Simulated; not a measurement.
## Molecular dynamics of NaBe4SbO7

input.yaml

```yaml
crystal:
  lattice:
    - [5.47, 0.0, 0.0]
    - [-2.735, 4.737159, 0.0]
    - [0.0, 0.0, 8.92]
  atoms:
    - { symbol: Na, position: [0.3323384, 0.65010332, 0.55171914] }
    - { symbol: Na, position: [0.79710101, 0.42724583, 0.08155148] }
    - { symbol: Be, position: [0.05839967, 0.06670215, -0.00602232] }
    - { symbol: Be, position: [0.06798532, 0.08034014, 0.50359243] }
    - { symbol: Be, position: [0.18868124, 0.8550978, 0.26431667] }
    - { symbol: Be, position: [0.36971571, 0.21318126, 0.75928318] }
    - { symbol: Be, position: [0.23087716, 0.3751171, 0.24264945] }
    - { symbol: Be, position: [0.868105, 0.20210637, 0.74088667] }
    - { symbol: Be, position: [0.75328367, 0.92414287, 0.23648608] }
    - { symbol: Be, position: [0.92498645, 0.71576193, 0.75025797] }
    - { symbol: Sb, position: [0.41171536, 0.76982191, -0.07204898] }
    - { symbol: Sb, position: [0.71238549, 0.39553915, 0.44442309] }
    - { symbol: O, position: [0.06996488, 0.0790844, 0.31985355] }
    - { symbol: O, position: [0.04547322, 0.04886388, 0.8019766] }
    - { symbol: O, position: [0.56165156, 0.54333163, 0.27875089] }
    - { symbol: O, position: [0.08640646, 0.5762928, 0.79036158] }
    - { symbol: O, position: [0.56423914, 0.06090235, 0.30829518] }
    - { symbol: O, position: [0.58205044, 0.5584324, 0.79274424] }
    - { symbol: O, position: [0.08270515, 0.54506989, 0.33762821] }
    - { symbol: O, position: [0.58054402, 0.10022862, 0.80298572] }
    - { symbol: O, position: [0.21682779, 0.88517176, 0.05991386] }
    - { symbol: O, position: [0.3418376, 0.18590199, 0.55770284] }
    - { symbol: O, position: [0.18178154, 0.38574796, 0.06418704] }
    - { symbol: O, position: [0.90243952, 0.26241743, 0.58352276] }
    - { symbol: O, position: [0.75379138, 0.91285218, 0.07044163] }
    - { symbol: O, position: [0.87842931, 0.75683292, 0.56818412] }
basis:
  ecutwfc: 420.0
kpoints:
  mp_grid: { grid: [2, 2, 1] }
hamiltonian:
  xc: pbe
scf:
  occupations: { method: fermi_dirac, width: 0.05 }
  lower_state_search: "off"
md:
  timestep: 1
  n_steps: 400
  ensemble: nve
  temperature: 1950.0
  initial_velocities: maxwell_boltzmann
  seed: 247239
```

Launched with:

```bash
$ dft run input.yaml --threads 1 --pin off --max-ram 3072MiB --backend cpu --events-out ev --progress --plain --runs-dir out
```

It goes on from the last frame of an earlier run, with new velocities.

Output, in part (step lines):

```
md step     0: t =     0.00 fs  T =  1950.0 K  F+E_penalty+E_count = -24648.66457135 eV  E_kin = 6.301425 eV  conserved = -24642.36314640 eV  (9 SCF iters)
md step     1: t =     1.00 fs  T =  1972.8 K  F+E_penalty+E_count = -24648.73912005 eV  E_kin = 6.374968 eV  conserved = -24642.36415160 eV  (8 SCF iters)
md step     2: t =     2.00 fs  T =  1982.3 K  F+E_penalty+E_count = -24648.77050669 eV  E_kin = 6.405881 eV  conserved = -24642.36462523 eV  (8 SCF iters)
md step     3: t =     3.00 fs  T =  1976.1 K  F+E_penalty+E_count = -24648.75035712 eV  E_kin = 6.385917 eV  conserved = -24642.36444003 eV  (8 SCF iters)
md step     4: t =     4.00 fs  T =  1954.7 K  F+E_penalty+E_count = -24648.68020656 eV  E_kin = 6.316540 eV  conserved = -24642.36366704 eV  (8 SCF iters)
md step     5: t =     5.00 fs  T =  1921.1 K  F+E_penalty+E_count = -24648.57065233 eV  E_kin = 6.208137 eV  conserved = -24642.36251513 eV  (5 SCF iters)
md step     6: t =     6.00 fs  T =  1880.5 K  F+E_penalty+E_count = -24648.43817285 eV  E_kin = 6.076855 eV  conserved = -24642.36131821 eV  (4 SCF iters)
md step     7: t =     7.00 fs  T =  1838.0 K  F+E_penalty+E_count = -24648.30000146 eV  E_kin = 5.939530 eV  conserved = -24642.36047099 eV  (5 SCF iters)
[... lines left out ...]
md step   400: t =   400.00 fs  T =  1750.8 K  F+E_penalty+E_count = -24648.02115641 eV  E_kin = 5.657835 eV  conserved = -24642.36332093 eV  (9 SCF iters)
```

The steps, from the saved trajectory:

```csv
time (fs),T (K),potential energy less start (eV),conserved less start (meV/atom)
0.0,1950,0.000,0.00
13.0,1598,1.141,0.09
26.0,1606,1.111,-0.03
39.0,1561,1.260,0.10
52.0,1816,0.435,0.14
65.0,1621,1.067,0.12
78.0,1795,0.503,0.02
91.0,1656,0.953,0.12
104.0,1580,1.196,0.07
117.0,1477,1.531,0.09
130.0,1682,0.866,0.05
143.0,1589,1.172,0.20
156.0,1791,0.516,0.08
169.0,2033,-0.267,-0.01
182.0,1544,1.316,0.17
195.0,1592,1.157,0.05
208.0,1454,1.604,0.09
221.0,1522,1.389,0.16
234.0,1893,0.186,0.04
247.0,1639,1.005,0.07
260.0,1787,0.530,0.10
273.0,1307,2.087,0.32
286.0,1997,-0.150,0.02
299.0,1442,1.645,0.17
312.0,1940,0.033,-0.02
325.0,1385,1.831,0.17
338.0,1764,0.602,0.08
351.0,1356,1.927,0.26
364.0,1914,0.117,0.00
377.0,1628,1.043,0.04
390.0,1752,0.644,0.09
```

All steps were run. The conserved energy stayed within 0.35 meV per atom of its start (net change -0.0067 meV per atom), so the integration is sound. A run of 0.4 ps of so small a system gives no equilibrium averages. Limits of this set-up: coarse k mesh.

Mean squared displacements from the first frame to the last, about the centre of mass: Na 0.07 Å², Be 0.07 Å², Sb 0.00 Å², O 0.07 Å².

Last frame:

```xyz
26
Lattice="5.4700 0.0000 0.0000 -2.7350 4.7372 0.0000 0.0000 0.0000 8.9200" Properties=species:S:1:pos:R:3
Na 0.102 3.397 5.016
Na 3.278 1.857 0.705
Be 0.125 0.352 -0.039
Be 0.070 0.153 4.430
Be -1.260 4.151 2.130
Be 1.443 0.907 6.718
Be -0.039 2.000 2.237
Be 4.434 1.257 6.469
Be 1.534 4.296 2.352
Be 2.905 3.426 6.563
Sb 0.174 3.645 -0.648
Sb 2.808 1.847 3.965
O 0.233 0.234 2.836
O 0.083 0.157 7.173
O 1.381 2.747 2.668
O -1.154 2.658 7.026
O 2.713 0.336 2.617
O 1.824 2.681 7.583
O -1.226 2.691 2.910
O 3.121 0.361 7.072
O -1.407 4.110 0.492
O 1.468 1.029 5.057
O 0.006 1.877 0.349
O 4.090 0.983 4.984
O 1.504 4.383 0.791
O 3.037 3.551 5.059
```

Run time: 8.3 min on 1 thread of AMD EPYC 9R45 96-Core Processor (Zen 5) (shared host), peak memory 0.76 GiB.
